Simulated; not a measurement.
# Mn3Sb (Pm-3m): which electronic and magnetic state is lowest, part 2 of 2

Task: compare starts of the moments and shells of Mn3Sb (Pm-3m) at a fixed cell.

DFT PBEsol, scalar-relativistic, plane waves, PAW.

## 6. Summary of results

What follows sums up all 2 parts.

```
             quantity                                 value
lowest magnetic start  ferrimagnetic in the cell, signs ++-
   next in this table                  91.9 meV/atom higher
```

In words: The lowest state comes from the start «ferrimagnetic in the cell, signs ++-»; the next lies 91.9 meV/atom higher. No antiferromagnetic order was run. At this cell, forbidding spin polarisation costs 595 meV/atom. Only a few orders and starts were tried, so a lower state isn't excluded. Spin–orbit coupling is left out, though the cell holds Sb; it can open a gap where p bands cross.

Timing: 4 of the runs behind this (PBEsol single point; inputs of 4 atoms) took 1 to 11 s of wall time each, on 4 threads of Intel Xeon Platinum 8488C (Sapphire Rapids). The hosts were shared, and the program was a development build.
